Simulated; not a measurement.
# SnSb: a strain scan, part 2 of 2

The task, for SnSb: strain the cell along the Voigt pattern (0, 1, 0, 0, 0, 0).

DFT PBE, scalar-relativistic, plane waves, PAW. Earlier steps stand in the parts before.

## 6. ε = 0.0450

File input.yaml:

```yaml
crystal:
  lattice:
    - [0.0, 3.202925, 3.065]
    - [3.065, 0.0, 3.065]
    - [3.065, 3.202925, 0.0]
  atoms:
    - { symbol: Sn, position: [0.0, 0.0, 0.0] }
    - { symbol: Sb, position: [0.5, 0.5, 0.5] }
basis:
  ecutwfc: 420
kpoints:
  mp_grid: { grid: [14, 14, 14] }
hamiltonian:
  xc: pbe
scf:
  occupations: { method: gaussian, width: 0.15 }
output:
  forces: true
  stress: true
  eigenvalues: true
```

Launch:

```sh
dft run input.yaml --threads 1 --pin off --max-ram 1228MiB --backend cpu --events-out ev --progress --plain --runs-dir out
```

The log of the run:

```text
Warning: RAYON_NUM_THREADS=1 ignored (pool sized by the plan → 1); use --threads N
Engine: dft, x86_64-unknown-linux-gnu
Pseudopotentials: kind: paw
Pseudopotential: Sn, paw, valence charge 14, recommended cutoff 420 eV (normal), Sn.paw
Pseudopotential: Sb, paw, valence charge 15, recommended cutoff 420 eV (normal), Sb.paw
Functional definition: PBE
  parameter kappa = 0.804
  parameter beta = 0.06672455060314922
  exchange = pbe_x(kappa = kappa, mu = beta*pi^2/3)
  correlation = pbe_c(beta = beta)
Crystal: 2 atoms, lattice volume = 60.178 Å³
Basis set: ecut = 420 eV, 1195 PW (Γ), exchange–correlation on 60×60×60 points (8 copies of the dense FFT grid, shifted against one another)
Bands: 19, of which v1, the nominal top of the filled ones, is band 15 counted from 1 (14 counted from 0)
Symmetry: 16 space group operations
Space group: I4/mmm (ITA 139), of the structure as read, at distance tolerance 3.9e-5 Å
k-points: 244 of 2744
Non-local potential: Sn, projectors of the file, l = 0: 2, l = 1: 2, l = 2: 2, l = 3: 2
Non-local potential: Sb, projectors of the file, l = 0: 2, l = 1: 2, l = 2: 2, l = 3: 2
PAW form: soft (Blöchl's): semilocal exchange-correlation on the pseudo side does not see the compensation charge
PAW one-centre angular grid: Sn, 590 points (default); XC on 64 Gauss nodes
PAW one-centre angular grid: Sb, 590 points (default); XC on 64 Gauss nodes
Initial density: superposition of atomic densities (neutral atoms: chi_scale 0, normalization atom), corrected by the library's trained network
Initial wavefunctions: pseudopotential atomic-orbital guess
Functional: x = pbe(κ = 0.804, μ = 0.2195149727645171), c = pbe(β = 0.06672455060314922)
SCF iter   1: F=—  HF=-12508.680217 eV  |F-HF|=—  |Δ(HF+E_count)|=         —  Δρ=9.55e-4  dr2=4.96e-4  ethr=1.77e-3  ⟨swp⟩=5.9  Hψ=22947  notcnv=0
preconditioner: auto → Kerker (q_TF=auto, 2.416 Å⁻¹)  [metal: Δε(μ)=0.028 eV  Ē_g=8.667 eV  σ=0.150 eV  W_gap=0.11  n_scr=14 (ndim 8)  ℏωp=14.4 eV  f_vac=0.001  D(μ)=0.92/eV (n_scr^D=0)]
SCF iter   2: F=—  HF=-12508.679001 eV  |F-HF|=—  |Δ(HF+E_count)|=   1.22e-3  Δρ=6.04e-4  dr2=2.99e-4  ethr=1.71e-6  ⟨swp⟩=2.1  Hψ=10161  notcnv=0
SCF iter   3: F=—  HF=-12508.678967 eV  |F-HF|=—  |Δ(HF+E_count)|=   3.40e-5  Δρ=3.39e-4  dr2=1.04e-4  ethr=1.03e-6  ⟨swp⟩=2.1  Hψ=8167  notcnv=0
SCF iter   4: F=—  HF=-12508.678965 eV  |F-HF|=—  |Δ(HF+E_count)|=   1.86e-6  Δρ=1.18e-4  dr2=9.52e-6  ethr=3.58e-7  ⟨swp⟩=2.0  Hψ=5738  notcnv=0
SCF iter   5: F=—  HF=-12508.678963 eV  |F-HF|=—  |Δ(HF+E_count)|=   1.79e-6  Δρ=4.50e-5  dr2=9.77e-7  ethr=3.28e-8  ⟨swp⟩=2.0  Hψ=8139  notcnv=0
SCF iter   6: F=-12508.678963 eV  HF=-12508.678963 eV  |F-HF|=1.41e-7  |Δ(HF+E_count)|=   3.43e-7  Δρ=1.15e-5  dr2=9.58e-8  ethr=3.45e-10  ⟨swp⟩=3.9  Hψ=22253  notcnv=0
SCF 1 converged in 6 iterations: F = -12508.678963 eV  dr2 = 9.58e-8
SCF converged after 6 iterations
Free energy (F): -12508.678963 eV
Harris-Foulkes:  -12508.678963 eV  (|F-HF|=1.41e-7)
Internal energy: -12508.668587 eV  (E = F + TS)
E sigma→0 (E₀):  -12508.673775 eV
Entropy (-TS):   -0.010376 eV (-5.188 meV/atom)
Fermi energy:    9.428847 eV
--- Per-component energies (eV) ---
  E_band       = -270.418826
  E_kinetic    = 392.414511
  E_local      = -2522.316232  (includes V_loc(G=0)·N_el)
  E_nonlocal   = 329.924983
  E_hartree    = 1285.450894
  E_xc         = -520.498837
  E_vxc        = -191.608499  (∫ρ·V_xc dr)
  E_paw        = -8711.650230  (= ΣΔE_a)
  E_vpaw       = -849.733153  (= ΣTr[D̂ρ^β])
  E_aug_tail   = -0.000002  (compensation charges beyond the density's cutoff)
  E_ewald      = -2761.993674
  E_smearing   = -0.010376  (= −TS)
  E_closure    = -0.000000  (closes the sum)
  Σ components = -12508.678963   (vs F -12508.678963, Δ=0.00e0)
--- Forces (eV/Å), atoms counted from 1 ---
  atom   1  Sn    -0.00000000     0.00000000     0.00000000
  atom   2  Sb     0.00000000     0.00000000    -0.00000000
  max |Σ_I F_I| component: 3.71e-29 eV/Å
--- Stress (GPa, compression-positive) ---
        0.802696       0.000000       0.000000
       -0.000000      -3.146635       0.000000
        0.000000       0.000000       0.802696
  P = ⅓ Tr σ = -0.5137 GPa (-5.137 kbar)
--- Band table (eV; the first three rows and the last of 244) ---
  k-point 0: bands = ["-19.3293", "-19.3185", "-19.3048", "-19.3017", "-19.3017", "-12.0039", "-12.0012", "-11.9944", "-11.9944", "-11.9935", "-1.9874", "6.7435", "8.5000", "8.5000", "9.0754", "13.0662", "14.2692", "14.2692", "14.6690"]
  k-point 1: bands = ["-19.3292", "-19.3184", "-19.3047", "-19.3016", "-19.3016", "-12.0042", "-12.0018", "-11.9944", "-11.9942", "-11.9932", "-1.9325", "6.3250", "8.5176", "8.7135", "9.1624", "12.8329", "13.9493", "14.0025", "14.7169"]
  k-point 2: bands = ["-19.3289", "-19.3180", "-19.3044", "-19.3015", "-19.3013", "-12.0051", "-12.0036", "-11.9942", "-11.9934", "-11.9922", "-1.7686", "5.4777", "8.5729", "8.8627", "9.5114", "12.3044", "13.2644", "13.4328", "14.7627"]
  k-point 243: bands = ["-19.3276", "-19.3198", "-19.3056", "-19.2975", "-19.2975", "-12.0235", "-11.9973", "-11.9970", "-11.9836", "-11.9836", "0.1086", "4.2181", "4.6153", "6.7900", "6.7900", "12.1859", "16.0875", "16.0875", "17.5733"]
```

Wall time 14 s (1 thread of an x86-64 CPU, shared host); peak memory 0.64 GiB.

## 7. ε = -0.0300

Edit input.yaml of step 6 so:

```diff
@@ -2,5 +2,5 @@
   lattice:
-    - [0.0, 3.202925, 3.065]
+    - [0.0, 2.97305, 3.065]
     - [3.065, 0.0, 3.065]
-    - [3.065, 3.202925, 0.0]
+    - [3.065, 2.97305, 0.0]
   atoms:
```

Launch:

```sh
dft run input.yaml --threads 1 --pin off --max-ram 1228MiB --backend cpu --events-out ev --progress --plain --runs-dir out
```

The log of the run:

```text
[... 31 lines left out ...]
SCF 1 converged in 6 iterations: F = -12508.653864 eV  dr2 = 7.65e-8
SCF converged after 6 iterations
Free energy (F): -12508.653864 eV
Harris-Foulkes:  -12508.653864 eV  (|F-HF|=6.42e-8)
Internal energy: -12508.645734 eV  (E = F + TS)
E sigma→0 (E₀):  -12508.649799 eV
Entropy (-TS):   -0.008129 eV (-4.065 meV/atom)
Fermi energy:    10.531973 eV
--- Per-component energies (eV) ---
  E_band       = -241.333258
  E_kinetic    = 394.596012
  E_local      = -2412.374041  (includes V_loc(G=0)·N_el)
  E_nonlocal   = 330.373198
  E_hartree    = 1244.848109
  E_xc         = -521.446378
  E_vxc        = -192.943840  (∫ρ·V_xc dr)
  E_paw        = -8712.248581  (= ΣΔE_a)
  E_vpaw       = -850.673907  (= ΣTr[D̂ρ^β])
  E_aug_tail   = -0.000002  (compensation charges beyond the density's cutoff)
  E_ewald      = -2832.394051
  E_smearing   = -0.008129  (= −TS)
  E_closure    = 0.000000  (closes the sum)
  Σ components = -12508.653864   (vs F -12508.653864, Δ=0.00e0)
--- Forces (eV/Å), atoms counted from 1 ---
  atom   1  Sn    -0.00000000     0.00000000    -0.00000000
  atom   2  Sb     0.00000000     0.00000000     0.00000000
  max |Σ_I F_I| component: 4.93e-29 eV/Å
--- Stress (GPa, compression-positive) ---
        2.214590       0.000000       0.000000
        0.000000       6.429257       0.000000
        0.000000       0.000000       2.214590
  P = ⅓ Tr σ = 3.6195 GPa (36.195 kbar)
--- Band table (eV; the first three rows and the last of 244) ---
  k-point 0: bands = ["-18.2931", "-18.2730", "-18.2730", "-18.2723", "-18.2597", "-10.9430", "-10.9380", "-10.9311", "-10.9311", "-10.9272", "-1.4143", "8.3625", "9.4366", "9.8648", "9.8648", "14.9016", "14.9016", "15.8370", "15.8949"]
  k-point 1: bands = ["-18.2929", "-18.2729", "-18.2729", "-18.2721", "-18.2596", "-10.9439", "-10.9385", "-10.9309", "-10.9307", "-10.9269", "-1.3549", "7.7649", "9.5684", "9.8636", "10.2137", "14.5939", "14.6428", "15.4921", "15.8504"]
  k-point 2: bands = ["-18.2924", "-18.2726", "-18.2725", "-18.2714", "-18.2593", "-10.9463", "-10.9402", "-10.9304", "-10.9293", "-10.9262", "-1.1773", "6.7388", "9.6477", "9.8669", "10.8048", "13.9339", "14.0569", "14.8295", "15.8379"]
  k-point 243: bands = ["-18.2947", "-18.2688", "-18.2657", "-18.2657", "-18.2621", "-10.9793", "-10.9340", "-10.9300", "-10.9137", "-10.9137", "1.5347", "4.7728", "5.1787", "7.4606", "7.4606", "12.9393", "17.4976", "17.4976", "20.3338"]
```

Wall time 15 s (1 thread of an x86-64 CPU, shared host); peak memory 0.63 GiB.

## 8. Point ε = 0.0150

Edit input.yaml of step 7 so:

```diff
@@ -2,5 +2,5 @@
   lattice:
-    - [0.0, 2.97305, 3.065]
+    - [0.0, 3.110975, 3.065]
     - [3.065, 0.0, 3.065]
-    - [3.065, 2.97305, 0.0]
+    - [3.065, 3.110975, 0.0]
   atoms:
```

Launch:

```sh
dft run input.yaml --threads 1 --pin off --max-ram 1228MiB --backend cpu --events-out ev --progress --plain --runs-dir out
```

The log of the run:

```text
[... 31 lines left out ...]
SCF 1 converged in 6 iterations: F = -12508.698625 eV  dr2 = 8.74e-8
SCF converged after 6 iterations
Free energy (F): -12508.698625 eV
Harris-Foulkes:  -12508.698625 eV  (|F-HF|=1.06e-7)
Internal energy: -12508.689093 eV  (E = F + TS)
E sigma→0 (E₀):  -12508.693859 eV
Entropy (-TS):   -0.009532 eV (-4.766 meV/atom)
Fermi energy:    9.841547 eV
--- Per-component energies (eV) ---
  E_band       = -259.172759
  E_kinetic    = 393.170182
  E_local      = -2477.084108  (includes V_loc(G=0)·N_el)
  E_nonlocal   = 330.081541
  E_hartree    = 1268.424772
  E_xc         = -520.831417
  E_vxc        = -192.081375  (∫ρ·V_xc dr)
  E_paw        = -8711.884419  (= ΣΔE_a)
  E_vpaw       = -850.103485  (= ΣTr[D̂ρ^β])
  E_aug_tail   = -0.000002  (compensation charges beyond the density's cutoff)
  E_ewald      = -2790.565642
  E_smearing   = -0.009532  (= −TS)
  E_closure    = -0.000000  (closes the sum)
  Σ components = -12508.698625   (vs F -12508.698625, Δ=0.00e0)
--- Forces (eV/Å), atoms counted from 1 ---
  atom   1  Sn     0.00000000    -0.00000000     0.00000000
  atom   2  Sb     0.00000000    -0.00000000     0.00000000
  max |Σ_I F_I| component: 1.47e-28 eV/Å
--- Stress (GPa, compression-positive) ---
        1.302464       0.000000      -0.000000
        0.000000      -0.305195      -0.000000
       -0.000000      -0.000000       1.302464
  P = ⅓ Tr σ = 0.7666 GPa (7.666 kbar)
--- Band table (eV; the first three rows and the last of 244) ---
  k-point 0: bands = ["-18.9252", "-18.9165", "-18.9139", "-18.9081", "-18.9081", "-11.5881", "-11.5878", "-11.5793", "-11.5789", "-11.5789", "-1.7591", "7.3502", "9.0172", "9.0172", "9.2177", "14.0941", "14.5205", "14.5205", "15.2194"]
  k-point 1: bands = ["-18.9251", "-18.9164", "-18.9137", "-18.9080", "-18.9079", "-11.5887", "-11.5883", "-11.5791", "-11.5787", "-11.5786", "-1.7024", "6.8818", "9.0283", "9.1373", "9.4490", "13.8242", "14.2047", "14.2607", "15.1829"]
  k-point 2: bands = ["-18.9248", "-18.9161", "-18.9133", "-18.9077", "-18.9075", "-11.5904", "-11.5897", "-11.5789", "-11.5778", "-11.5776", "-1.5332", "5.9721", "9.0655", "9.1709", "9.9755", "13.2185", "13.5287", "13.7052", "15.1697"]
  k-point 243: bands = ["-18.9229", "-18.9176", "-18.9155", "-18.9028", "-18.9028", "-11.6130", "-11.5842", "-11.5827", "-11.5657", "-11.5657", "0.6500", "4.4344", "4.8293", "7.0545", "7.0545", "12.4760", "16.6209", "16.6209", "18.6312"]
```

Wall time 15 s (1 thread of an x86-64 CPU, shared host); peak memory 0.64 GiB.

## 9. At ε = 0.0600

Edit input.yaml of step 8 so:

```diff
@@ -2,5 +2,5 @@
   lattice:
-    - [0.0, 3.110975, 3.065]
+    - [0.0, 3.2489, 3.065]
     - [3.065, 0.0, 3.065]
-    - [3.065, 3.110975, 0.0]
+    - [3.065, 3.2489, 0.0]
   atoms:
```

Launch:

```sh
dft run input.yaml --threads 1 --pin off --max-ram 1228MiB --backend cpu --events-out ev --progress --plain --runs-dir out
```

The log of the run:

```text
Warning: RAYON_NUM_THREADS=1 ignored (pool sized by the plan → 1); use --threads N
Engine: dft, x86_64-unknown-linux-gnu
Pseudopotentials: kind: paw
Pseudopotential: Sn, paw, valence charge 14, recommended cutoff 420 eV (normal), Sn.paw
Pseudopotential: Sb, paw, valence charge 15, recommended cutoff 420 eV (normal), Sb.paw
Functional definition: PBE
  parameter kappa = 0.804
  parameter beta = 0.06672455060314922
  exchange = pbe_x(kappa = kappa, mu = beta*pi^2/3)
  correlation = pbe_c(beta = beta)
Crystal: 2 atoms, lattice volume = 61.042 Å³
Basis set: ecut = 420 eV, 1203 PW (Γ), exchange–correlation on 60×60×60 points (8 copies of the dense FFT grid, shifted against one another)
Bands: 19, of which v1, the nominal top of the filled ones, is band 15 counted from 1 (14 counted from 0)
Symmetry: 16 space group operations
Space group: I4/mmm (ITA 139), of the structure as read, at distance tolerance 3.9e-5 Å
k-points: 244 of 2744
Non-local potential: Sn, projectors of the file, l = 0: 2, l = 1: 2, l = 2: 2, l = 3: 2
Non-local potential: Sb, projectors of the file, l = 0: 2, l = 1: 2, l = 2: 2, l = 3: 2
PAW form: soft (Blöchl's): semilocal exchange-correlation on the pseudo side does not see the compensation charge
PAW one-centre angular grid: Sn, 590 points (default); XC on 64 Gauss nodes
PAW one-centre angular grid: Sb, 590 points (default); XC on 64 Gauss nodes
Initial density: superposition of atomic densities (neutral atoms: chi_scale 0, normalization atom), corrected by the library's trained network
Initial wavefunctions: pseudopotential atomic-orbital guess
Functional: x = pbe(κ = 0.804, μ = 0.2195149727645171), c = pbe(β = 0.06672455060314922)
SCF iter   1: F=—  HF=-12508.660629 eV  |F-HF|=—  |Δ(HF+E_count)|=         —  Δρ=9.26e-4  dr2=5.37e-4  ethr=1.77e-3  ⟨swp⟩=5.9  Hψ=22993  notcnv=0
preconditioner: auto → Kerker (q_TF=auto, 2.410 Å⁻¹)  [metal: Δε(μ)=0.003 eV  Ē_g=8.601 eV  σ=0.150 eV  W_gap=0.01  n_scr=14 (ndim 8)  ℏωp=14.3 eV  f_vac=0.003  D(μ)=0.94/eV (n_scr^D=0)]
SCF iter   2: F=—  HF=-12508.659178 eV  |F-HF|=—  |Δ(HF+E_count)|=   1.45e-3  Δρ=5.75e-4  dr2=3.09e-4  ethr=1.85e-6  ⟨swp⟩=2.1  Hψ=10124  notcnv=0
SCF iter   3: F=—  HF=-12508.659156 eV  |F-HF|=—  |Δ(HF+E_count)|=   2.27e-5  Δρ=2.98e-4  dr2=5.99e-5  ethr=1.07e-6  ⟨swp⟩=2.0  Hψ=6928  notcnv=0
SCF iter   4: F=—  HF=-12508.659145 eV  |F-HF|=—  |Δ(HF+E_count)|=   1.08e-5  Δρ=1.12e-4  dr2=8.88e-6  ethr=2.06e-7  ⟨swp⟩=2.0  Hψ=6931  notcnv=0
SCF iter   5: F=—  HF=-12508.659145 eV  |F-HF|=—  |Δ(HF+E_count)|=   6.36e-9  Δρ=2.92e-5  dr2=6.35e-7  ethr=3.06e-8  ⟨swp⟩=2.0  Hψ=7993  notcnv=0
SCF iter   6: F=-12508.659146 eV  HF=-12508.659146 eV  |F-HF|=5.94e-8  |Δ(HF+E_count)|=   8.45e-7  Δρ=1.29e-5  dr2=9.72e-8  ethr=3.45e-10  ⟨swp⟩=4.0  Hψ=20789  notcnv=0
SCF 1 converged in 6 iterations: F = -12508.659146 eV  dr2 = 9.72e-8
SCF converged after 6 iterations
Free energy (F): -12508.659146 eV
Harris-Foulkes:  -12508.659146 eV  (|F-HF|=5.94e-8)
Internal energy: -12508.648557 eV  (E = F + TS)
E sigma→0 (E₀):  -12508.653852 eV
Entropy (-TS):   -0.010588 eV (-5.294 meV/atom)
Fermi energy:    9.224499 eV
--- Per-component energies (eV) ---
  E_band       = -275.868482
  E_kinetic    = 392.079543
  E_local      = -2545.447378  (includes V_loc(G=0)·N_el)
  E_nonlocal   = 329.854636
  E_hartree    = 1294.290165
  E_xc         = -520.350057
  E_vxc        = -191.395529  (∫ρ·V_xc dr)
  E_paw        = -8711.536171  (= ΣΔE_a)
  E_vpaw       = -849.552726  (= ΣTr[D̂ρ^β])
  E_aug_tail   = -0.000002  (compensation charges beyond the density's cutoff)
  E_ewald      = -2747.539293
  E_smearing   = -0.010588  (= −TS)
  E_closure    = -0.000000  (closes the sum)
  Σ components = -12508.659146   (vs F -12508.659146, Δ=0.00e0)
--- Forces (eV/Å), atoms counted from 1 ---
  atom   1  Sn    -0.00000000     0.00000000     0.00000000
  atom   2  Sb     0.00000000     0.00000000     0.00000000
  max |Σ_I F_I| component: 4.89e-29 eV/Å
--- Stress (GPa, compression-positive) ---
        0.541204       0.000000       0.000000
        0.000000      -4.167920       0.000000
        0.000000       0.000000       0.541204
  P = ⅓ Tr σ = -1.0285 GPa (-10.285 kbar)
--- Band table (eV; the first three rows and the last of 244) ---
  k-point 0: bands = ["-19.5241", "-19.5136", "-19.4920", "-19.4913", "-19.4913", "-12.2070", "-12.2015", "-12.1967", "-12.1967", "-12.1942", "-2.1016", "6.4579", "8.2540", "8.2540", "9.0037", "12.5894", "14.1439", "14.1439", "14.4070"]
  k-point 1: bands = ["-19.5240", "-19.5134", "-19.4919", "-19.4912", "-19.4912", "-12.2072", "-12.2021", "-12.1967", "-12.1965", "-12.1939", "-2.0475", "6.0583", "8.2743", "8.4802", "9.0583", "12.3716", "13.8224", "13.8739", "14.4793"]
  k-point 2: bands = ["-19.5237", "-19.5130", "-19.4917", "-19.4910", "-19.4909", "-12.2079", "-12.2039", "-12.1965", "-12.1958", "-12.1930", "-1.8862", "5.2374", "8.3374", "8.6993", "9.3104", "11.8753", "13.1335", "13.3029", "14.5661"]
  k-point 243: bands = ["-19.5226", "-19.5147", "-19.4928", "-19.4875", "-19.4875", "-12.2242", "-12.1978", "-12.1976", "-12.1869", "-12.1869", "-0.1489", "4.1110", "4.5130", "6.6591", "6.6591", "12.0454", "15.8344", "15.8344", "17.0765"]
```

It took 19 s on 1 thread of an x86-64 CPU, shared host; peak memory 0.64 GiB.

## 10. All points together

All points in order; energies are free energies above the reference cell:

| ε | ΔE (meV/atom) | stress on the pattern (GPa) | pressure (GPa) |
| --- | --- | --- | --- |
| -0.0600 | 73.1 | -13.32 | 6.4 |
| -0.0300 | 20.7 | -6.43 | 3.6 |
| 0.0000 | 0.0 | -1.57 | 1.6 |
| 0.0150 | -1.6 | 0.31 | 0.8 |
| 0.0450 | 8.2 | 3.15 | -0.5 |
| 0.0600 | 18.1 | 4.17 | -1.0 |

## 11. What came out

The summary covers parts 1 to 2.

| quantity | value |
| --- | --- |
| slope of the stress at ε = 0, from the points at -0.0300, 0 and 0.0150 | 137 GPa |

In words: The step is wide, so higher orders mix in. The reference stands under 1.6 GPa, so this is no zero-stress constant. The energy drops below the reference, by 1.6 meV/atom at ε = 0.0150; the cell was taken as given and not relaxed at this level. Compression costs more than tension: 73.1 against 18.1 meV/atom at the ends. The runs treat Sb without spin-orbit coupling.
